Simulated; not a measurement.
# SiGeO (triplet): wB97M-V, HSE06, B2PLYP, RPA-PBE over vertical spin and charge gaps and displaced geometries, cc-pVDZ

Aim: run SiGeO (triplet) with these functionals over vertical spin and charge gaps and displaced geometries, and hold them against the top wave-function level at the same points.

Computed with an electronic-structure code, Gaussian basis. Level: cc-pVDZ, all electrons in the functionals, frozen cores in the correlation of double hybrids and RPA.

Plan: wB97M-V, HSE06, B2PLYP, RPA-PBE, at charge 0, triplet; charge 0, singlet; charge 0, quintet; charge 1, doublet; charge 1, quartet; displaced geometry v1; displaced geometry v2 (not every functional at every point).

26 further runs of the same task are left out: 4 for a known fault of the program, 11 that didn't finish, 11 set aside as unsound or not needed.

## (1) What is computed

The geometry is a PBE0/def2-TZVP stationary point (not a proven minimum). No spin-orbit coupling is included. The filled d shell of Ge may be among the frozen orbitals whatever the setting's name suggests; the logs give the count.

3 atoms, charge 0, spin multiplicity 3.

Atoms are counted from 1 here; the program's logs count them from 0.

Bond lengths: Ge1–Si2 2.335 Å, Si2–O3 1.514 Å. Angles: Ge1–Si2–O3 180.0°.

No dispersion term is added; wB97M-V holds VV10 nonlocal correlation. HSE06 is the plane-wave form.

The geometry shown and the zero of energy belong to the point charge 0, triplet. The yardstick, UCCSD(T), and other wave-function levels (R restricted, U unrestricted, valence and pair active spaces) come from earlier runs.

## (2) wB97M-V, charge 0, triplet

File in.yaml:

```yaml
crystal:
  periodic: [false, false, false]
  atoms:
    - {symbol: Ge, position_ang: [0.000000, 0.000000, 2.061200]}
    - {symbol: Si, position_ang: [0.000000, 0.000000, -0.273700]}
    - {symbol: O, position_ang: [0.000000, 0.000000, -1.787500]}
basis:
  gaussian: {orbitals: cc-pVDZ}
magnetization: {spin_polarized: true, initial_magnetization: 2}
hamiltonian: {xc: {name: wB97M-V}}
output: {forces: true, orbitals: {seedname: orbitals}}
```

Command:

```sh
> dft run in.yaml --threads 1 --pin off --events-out ev --progress --plain --max-ram 2393MiB
```

The log of the run, cut to the lines that bear on the results:

```text
Functional definition: wB97M-V
  name "wB97M-V"
  cite "Mardirossian & Head-Gordon, J. Chem. Phys. 144, 214110 (2016) doi:10.1063/1.4952647"
  cite "Becke, J. Chem. Phys. 107, 8554 (1997) doi:10.1063/1.475007"
  cite "Vydrov & Van Voorhis, J. Chem. Phys. 133, 244103 (2010) doi:10.1063/1.3521275"
  # Of w^i u^j: cxij and so on, Table III.
[...]
  gx(w, u) = 1 - cx + cx01*u + cx10*w
  gss(w, u) = css00 + css04*u^4 + css10*w + css20*w^2 + css43*w^4*u^3
  gos(w, u) = cos00 + cos10*w + (cos20 + cos21*u)*w^2 + (cos60 + cos61*u)*w^6
[...]
      + integral(e_c_pw_mod_opposite_spin*gos(b97_w_opposite, b97_u_opposite)) + vv10(b, c)
643 factors; integrals over basis functions are off by at most 6.4e-4 eV
168 factors; integrals over basis functions are off by at most 8.9e-6 eV
[...]
mean field -66436.61231401 eV, -2441.5004701865 hartree, gradient 3.7e-5 eV, S^2 2.006103; 0 other end points of the search recorded, 0 dependent functions left out
[...]
reference -66436.61234477 eV, -2441.5004713170 hartree; 28, 26 occupied and 31, 33 virtual orbitals, 643 factors
Total energy: -66436.61234477 eV, -2441.5004713170 hartree
Atom 0 at     0.000000     0.000000     2.061200 Å, force    -0.000000     0.000000     0.257639 eV/Å
Atom 1 at     0.000000     0.000000    -0.273700 Å, force    -0.000000    -0.000000     1.006510 eV/Å
Atom 2 at     0.000000     0.000000    -1.787500 Å, force     0.000000     0.000000    -1.264150 eV/Å
Dipole moment:    -0.000000    -0.000000     0.521115 e Å
```

Run time: 17 s. Hardware: 1 thread of Arm Neoverse V1, shared host.

From the report: ⟨S²⟩ of the determinant 2.006 (pure triplet: 2.00).

## (3) wB97M-V, charge 0, singlet

in.yaml: that of step 2 with these lines changed.

```diff
@@ -8,3 +8,3 @@
   gaussian: {orbitals: cc-pVDZ}
-magnetization: {spin_polarized: true, initial_magnetization: 2}
+magnetization: {spin_polarized: true, initial_magnetization: 0}
 hamiltonian: {xc: {name: wB97M-V}}
```

Launched as before.

The log of the run:

```text
Functional definition: wB97M-V
  name "wB97M-V"
  cite "Mardirossian & Head-Gordon, J. Chem. Phys. 144, 214110 (2016) doi:10.1063/1.4952647"
  cite "Becke, J. Chem. Phys. 107, 8554 (1997) doi:10.1063/1.475007"
  cite "Vydrov & Van Voorhis, J. Chem. Phys. 133, 244103 (2010) doi:10.1063/1.3521275"
  # Of w^i u^j: cxij and so on, Table III.
  parameter omega = 0.3/bohr
  parameter cx = 0.15
  parameter cx01 = 1.007
  parameter cx10 = 0.259
  parameter css00 = 0.443
  parameter css04 = -1.437
  parameter css10 = -4.535
  parameter css20 = -3.390
  parameter css43 = 4.278
  parameter cos00 = 1.000
  parameter cos10 = 1.358
  parameter cos20 = 2.924
  parameter cos21 = -8.812
  parameter cos60 = -1.390
  parameter cos61 = 9.142
  parameter b = 6.0
  parameter c = 0.01
  gx(w, u) = 1 - cx + cx01*u + cx10*w
  gss(w, u) = css00 + css04*u^4 + css10*w + css20*w^2 + css43*w^4*u^3
  gos(w, u) = cos00 + cos10*w + (cos20 + cos21*u)*w^2 + (cos60 + cos61*u)*w^6
  exchange = spin_sum(e_x_unif_sr(omega)*gx(b97_w, b97_u_x)) + cx*exact_x_sr(omega) + exact_x_lr(omega)
  correlation = spin_sum(e_c_pw_mod_same_spin*gss(b97_w, b97_u_same))
      + integral(e_c_pw_mod_opposite_spin*gos(b97_w_opposite, b97_u_opposite)) + vv10(b, c)
643 factors; integrals over basis functions are off by at most 6.4e-4 eV
168 factors; integrals over basis functions are off by at most 8.9e-6 eV
mean field evaluation 1: about -66428.2637 eV, gradient 4.1e1 eV
mean field evaluation 2: about -66364.8539 eV, gradient 1.2e2 eV
mean field evaluation 4: about -66435.7083 eV, gradient 2.9e0 eV
mean field evaluation 8: about -66435.7983 eV, gradient 6.0e-2 eV
mean field evaluation 16: about -66435.7983 eV, gradient 1.6e-4 eV
mean field evaluation 32: about -66436.3661 eV, gradient 3.3e-5 eV
mean field evaluation 64: about -66435.7580 eV, gradient 6.2e-1 eV
mean field -66436.36611035 eV, -2441.4914223689 hartree, gradient 3.3e-5 eV, S^2 1.005723; 5 other end points of the search recorded, 0 dependent functions left out
the calculation of the forces begins
reference -66436.36614137 eV, -2441.4914235089 hartree; 27, 27 occupied and 32, 32 virtual orbitals, 643 factors
Total energy: -66436.36614137 eV, -2441.4914235089 hartree
Atom 0 at     0.000000     0.000000     2.061200 Å, force    -0.000000     0.000000     0.276757 eV/Å
Atom 1 at     0.000000     0.000000    -0.273700 Å, force    -0.000000    -0.000000     1.016887 eV/Å
Atom 2 at     0.000000     0.000000    -1.787500 Å, force     0.000000     0.000000    -1.293644 eV/Å
Dipole moment:    -0.000000    -0.000000     0.533268 e Å
```

Wall time 42 s (1 thread of Arm Neoverse V1, shared host).

From the report: ⟨S²⟩ of the determinant 1.006 (pure singlet: 0.00). The determinant is far from a pure spin state, so its energy mixes those of several spin states (harmless only where they are near-degenerate, as at dissociation).

From charge 0, triplet: +5.7 kcal/mol.

## (4) wB97M-V, charge 0, quintet

in.yaml: that of step 3 with these lines changed.

```diff
@@ -8,3 +8,3 @@
   gaussian: {orbitals: cc-pVDZ}
-magnetization: {spin_polarized: true, initial_magnetization: 0}
+magnetization: {spin_polarized: true, initial_magnetization: 4}
 hamiltonian: {xc: {name: wB97M-V}}
```

Same command.

The log of the run:

```text
Functional definition: wB97M-V
  name "wB97M-V"
  cite "Mardirossian & Head-Gordon, J. Chem. Phys. 144, 214110 (2016) doi:10.1063/1.4952647"
  cite "Becke, J. Chem. Phys. 107, 8554 (1997) doi:10.1063/1.475007"
  cite "Vydrov & Van Voorhis, J. Chem. Phys. 133, 244103 (2010) doi:10.1063/1.3521275"
  # Of w^i u^j: cxij and so on, Table III.
  parameter omega = 0.3/bohr
  parameter cx = 0.15
  parameter cx01 = 1.007
  parameter cx10 = 0.259
  parameter css00 = 0.443
  parameter css04 = -1.437
  parameter css10 = -4.535
  parameter css20 = -3.390
  parameter css43 = 4.278
  parameter cos00 = 1.000
  parameter cos10 = 1.358
  parameter cos20 = 2.924
  parameter cos21 = -8.812
  parameter cos60 = -1.390
  parameter cos61 = 9.142
  parameter b = 6.0
  parameter c = 0.01
  gx(w, u) = 1 - cx + cx01*u + cx10*w
  gss(w, u) = css00 + css04*u^4 + css10*w + css20*w^2 + css43*w^4*u^3
  gos(w, u) = cos00 + cos10*w + (cos20 + cos21*u)*w^2 + (cos60 + cos61*u)*w^6
  exchange = spin_sum(e_x_unif_sr(omega)*gx(b97_w, b97_u_x)) + cx*exact_x_sr(omega) + exact_x_lr(omega)
  correlation = spin_sum(e_c_pw_mod_same_spin*gss(b97_w, b97_u_same))
      + integral(e_c_pw_mod_opposite_spin*gos(b97_w_opposite, b97_u_opposite)) + vv10(b, c)
643 factors; integrals over basis functions are off by at most 6.4e-4 eV
168 factors; integrals over basis functions are off by at most 8.9e-6 eV
mean field evaluation 1: about -66425.3793 eV, gradient 3.8e1 eV
mean field evaluation 2: about -66378.0781 eV, gradient 1.0e2 eV
mean field evaluation 4: about -66431.9614 eV, gradient 1.6e0 eV
mean field evaluation 8: about -66432.0364 eV, gradient 3.4e-1 eV
mean field evaluation 16: about -66432.0461 eV, gradient 6.1e-3 eV
mean field -66432.04612362 eV, -2441.3326657847 hartree, gradient 3.0e-5 eV, S^2 6.002730; 1 other end points of the search recorded, 0 dependent functions left out
the calculation of the forces begins
reference -66432.04615367 eV, -2441.3326668893 hartree; 29, 25 occupied and 30, 34 virtual orbitals, 643 factors
Total energy: -66432.04615367 eV, -2441.3326668893 hartree
Atom 0 at     0.000000     0.000000     2.061200 Å, force    -0.000000     0.000000     1.592710 eV/Å
Atom 1 at     0.000000     0.000000    -0.273700 Å, force     0.000000    -0.000000     1.416602 eV/Å
Atom 2 at     0.000000     0.000000    -1.787500 Å, force     0.000000     0.000000    -3.009312 eV/Å
Dipole moment:    -0.000000    -0.000000     0.517473 e Å
```

Wall time 19 s (1 thread of Arm Neoverse V1, shared host).

From the report: ⟨S²⟩ of the determinant 6.003 (pure quintet: 6.00).

From charge 0, triplet: +105.3 kcal/mol.

## (5) wB97M-V, charge 1, doublet

in.yaml: that of step 4 with these lines changed.

```diff
@@ -8,3 +8,4 @@
   gaussian: {orbitals: cc-pVDZ}
-magnetization: {spin_polarized: true, initial_magnetization: 4}
+total_charge: 1
+magnetization: {spin_polarized: true, initial_magnetization: 1}
 hamiltonian: {xc: {name: wB97M-V}}
```

Launched as before.

The log of the run:

```text
Functional definition: wB97M-V
  name "wB97M-V"
  cite "Mardirossian & Head-Gordon, J. Chem. Phys. 144, 214110 (2016) doi:10.1063/1.4952647"
  cite "Becke, J. Chem. Phys. 107, 8554 (1997) doi:10.1063/1.475007"
  cite "Vydrov & Van Voorhis, J. Chem. Phys. 133, 244103 (2010) doi:10.1063/1.3521275"
  # Of w^i u^j: cxij and so on, Table III.
  parameter omega = 0.3/bohr
  parameter cx = 0.15
  parameter cx01 = 1.007
  parameter cx10 = 0.259
  parameter css00 = 0.443
  parameter css04 = -1.437
  parameter css10 = -4.535
  parameter css20 = -3.390
  parameter css43 = 4.278
  parameter cos00 = 1.000
  parameter cos10 = 1.358
  parameter cos20 = 2.924
  parameter cos21 = -8.812
  parameter cos60 = -1.390
  parameter cos61 = 9.142
  parameter b = 6.0
  parameter c = 0.01
  gx(w, u) = 1 - cx + cx01*u + cx10*w
  gss(w, u) = css00 + css04*u^4 + css10*w + css20*w^2 + css43*w^4*u^3
  gos(w, u) = cos00 + cos10*w + (cos20 + cos21*u)*w^2 + (cos60 + cos61*u)*w^6
  exchange = spin_sum(e_x_unif_sr(omega)*gx(b97_w, b97_u_x)) + cx*exact_x_sr(omega) + exact_x_lr(omega)
  correlation = spin_sum(e_c_pw_mod_same_spin*gss(b97_w, b97_u_same))
      + integral(e_c_pw_mod_opposite_spin*gos(b97_w_opposite, b97_u_opposite)) + vv10(b, c)
641 factors; integrals over basis functions are off by at most 6.4e-4 eV
168 factors; integrals over basis functions are off by at most 8.9e-6 eV
mean field evaluation 1: about -66405.7547 eV, gradient 6.8e1 eV
mean field evaluation 2: about -66154.9945 eV, gradient 1.4e2 eV
mean field evaluation 4: about -66427.4667 eV, gradient 9.2e0 eV
mean field evaluation 8: about -66428.1149 eV, gradient 5.3e-1 eV
mean field evaluation 16: about -66428.1527 eV, gradient 9.0e-3 eV
mean field -66428.15267569 eV, -2441.1895842124 hartree, gradient 5.1e-5 eV, S^2 0.753434; 0 other end points of the search recorded, 0 dependent functions left out
the calculation of the forces begins
reference -66428.15270902 eV, -2441.1895854373 hartree; 27, 26 occupied and 32, 33 virtual orbitals, 641 factors
Total energy: -66428.15270902 eV, -2441.1895854373 hartree
Atom 0 at     0.000000     0.000000     2.061200 Å, force    -0.000000    -0.000000     2.101842 eV/Å
Atom 1 at     0.000000     0.000000    -0.273700 Å, force    -0.000000    -0.000000    -1.723516 eV/Å
Atom 2 at     0.000000     0.000000    -1.787500 Å, force     0.000000     0.000000    -0.378326 eV/Å
Dipole moment:    -0.000000    -0.000000     0.754845 e Å
```

Wall time 18 s (1 thread of Arm Neoverse V1, shared host).

From the report: ⟨S²⟩ of the determinant 0.753 (pure doublet: 0.75).

From charge 0, triplet: +195.1 kcal/mol.

## (6) wB97M-V, charge 1, quartet

in.yaml: that of step 5 with these lines changed.

```diff
@@ -9,4 +9,4 @@
 total_charge: 1
-magnetization: {spin_polarized: true, initial_magnetization: 1}
+magnetization: {spin_polarized: true, initial_magnetization: 3}
 hamiltonian: {xc: {name: wB97M-V}}
-output: {forces: true, orbitals: {seedname: orbitals}}
+output: {orbitals: {seedname: orbitals}}
```

Same command.

The log of the run, cut to the lines that bear on the results:

```text
Functional definition: wB97M-V
  name "wB97M-V"
  cite "Mardirossian & Head-Gordon, J. Chem. Phys. 144, 214110 (2016) doi:10.1063/1.4952647"
  cite "Becke, J. Chem. Phys. 107, 8554 (1997) doi:10.1063/1.475007"
  cite "Vydrov & Van Voorhis, J. Chem. Phys. 133, 244103 (2010) doi:10.1063/1.3521275"
  # Of w^i u^j: cxij and so on, Table III.
[...]
  gx(w, u) = 1 - cx + cx01*u + cx10*w
[...]
643 factors; integrals over basis functions are off by at most 6.4e-4 eV
168 factors; integrals over basis functions are off by at most 8.9e-6 eV
[...]
mean field -66425.87630771 eV, -2441.1059292322 hartree, gradient 1.7e-5 eV, S^2 3.766668; 1 other end points of the search recorded, 0 dependent functions left out
reference -66425.87633974 eV, -2441.1059304093 hartree; 28, 25 occupied and 31, 34 virtual orbitals, 643 factors
Total energy: -66425.87633974 eV, -2441.1059304093 hartree
```

Run time: 17 s. Hardware: 1 thread of Arm Neoverse V1, shared host.

From the report: ⟨S²⟩ of the determinant 3.767 (pure quartet: 3.75).

From charge 0, triplet: +247.6 kcal/mol.

## (7) wB97M-V, displaced geometry v1

File in.yaml:

```yaml
crystal:
  periodic: [false, false, false]
  atoms:
    - {symbol: Ge, position_ang: [-0.015433, -0.009008, 2.082840]}
    - {symbol: Si, position_ang: [-0.016266, -0.025151, -0.263213]}
    - {symbol: O, position_ang: [0.031698, 0.034159, -1.819627]}
basis:
  gaussian: {orbitals: cc-pVDZ}
magnetization: {spin_polarized: true, initial_magnetization: 2}
hamiltonian: {xc: {name: wB97M-V}}
output: {forces: true, orbitals: {seedname: orbitals}}
```

Launched as before.

The log of the run:

```text
Functional definition: wB97M-V
  name "wB97M-V"
  cite "Mardirossian & Head-Gordon, J. Chem. Phys. 144, 214110 (2016) doi:10.1063/1.4952647"
  cite "Becke, J. Chem. Phys. 107, 8554 (1997) doi:10.1063/1.475007"
  cite "Vydrov & Van Voorhis, J. Chem. Phys. 133, 244103 (2010) doi:10.1063/1.3521275"
  # Of w^i u^j: cxij and so on, Table III.
  parameter omega = 0.3/bohr
  parameter cx = 0.15
  parameter cx01 = 1.007
  parameter cx10 = 0.259
  parameter css00 = 0.443
  parameter css04 = -1.437
  parameter css10 = -4.535
  parameter css20 = -3.390
  parameter css43 = 4.278
  parameter cos00 = 1.000
  parameter cos10 = 1.358
  parameter cos20 = 2.924
  parameter cos21 = -8.812
  parameter cos60 = -1.390
  parameter cos61 = 9.142
  parameter b = 6.0
  parameter c = 0.01
  gx(w, u) = 1 - cx + cx01*u + cx10*w
  gss(w, u) = css00 + css04*u^4 + css10*w + css20*w^2 + css43*w^4*u^3
  gos(w, u) = cos00 + cos10*w + (cos20 + cos21*u)*w^2 + (cos60 + cos61*u)*w^6
  exchange = spin_sum(e_x_unif_sr(omega)*gx(b97_w, b97_u_x)) + cx*exact_x_sr(omega) + exact_x_lr(omega)
  correlation = spin_sum(e_c_pw_mod_same_spin*gss(b97_w, b97_u_same))
      + integral(e_c_pw_mod_opposite_spin*gos(b97_w_opposite, b97_u_opposite)) + vv10(b, c)
643 factors; integrals over basis functions are off by at most 6.5e-4 eV
169 factors; integrals over basis functions are off by at most 9.4e-6 eV
mean field evaluation 1: about -66428.8665 eV, gradient 4.1e1 eV
mean field evaluation 2: about -66356.8311 eV, gradient 1.2e2 eV
mean field evaluation 4: about -66436.5038 eV, gradient 3.1e0 eV
mean field evaluation 8: about -66436.6105 eV, gradient 1.1e-1 eV
mean field evaluation 16: about -66436.6110 eV, gradient 1.6e-3 eV
mean field -66436.61100307 eV, -2441.5004220105 hartree, gradient 6.2e-5 eV, S^2 2.007028; 0 other end points of the search recorded, 0 dependent functions left out
the calculation of the forces begins
reference -66436.61103377 eV, -2441.5004231387 hartree; 28, 26 occupied and 31, 33 virtual orbitals, 643 factors
Total energy: -66436.61103377 eV, -2441.5004231387 hartree
Atom 0 at    -0.015433    -0.009008     2.082840 Å, force    -0.015136    -0.021032     0.127553 eV/Å
Atom 1 at    -0.016266    -0.025151    -0.263213 Å, force     0.076136     0.101191    -1.364439 eV/Å
Atom 2 at     0.031698     0.034159    -1.819627 Å, force    -0.061000    -0.080159     1.236886 eV/Å
Dipole moment:    -0.019874    -0.025070     0.567197 e Å
```

Run time: 16 s. Hardware: 1 thread of Arm Neoverse V1, shared host.

From the report: ⟨S²⟩ of the determinant 2.007 (pure triplet: 2.00).

From charge 0, triplet: 0.0 kcal/mol.

(Part 1 of 3 ends here.)
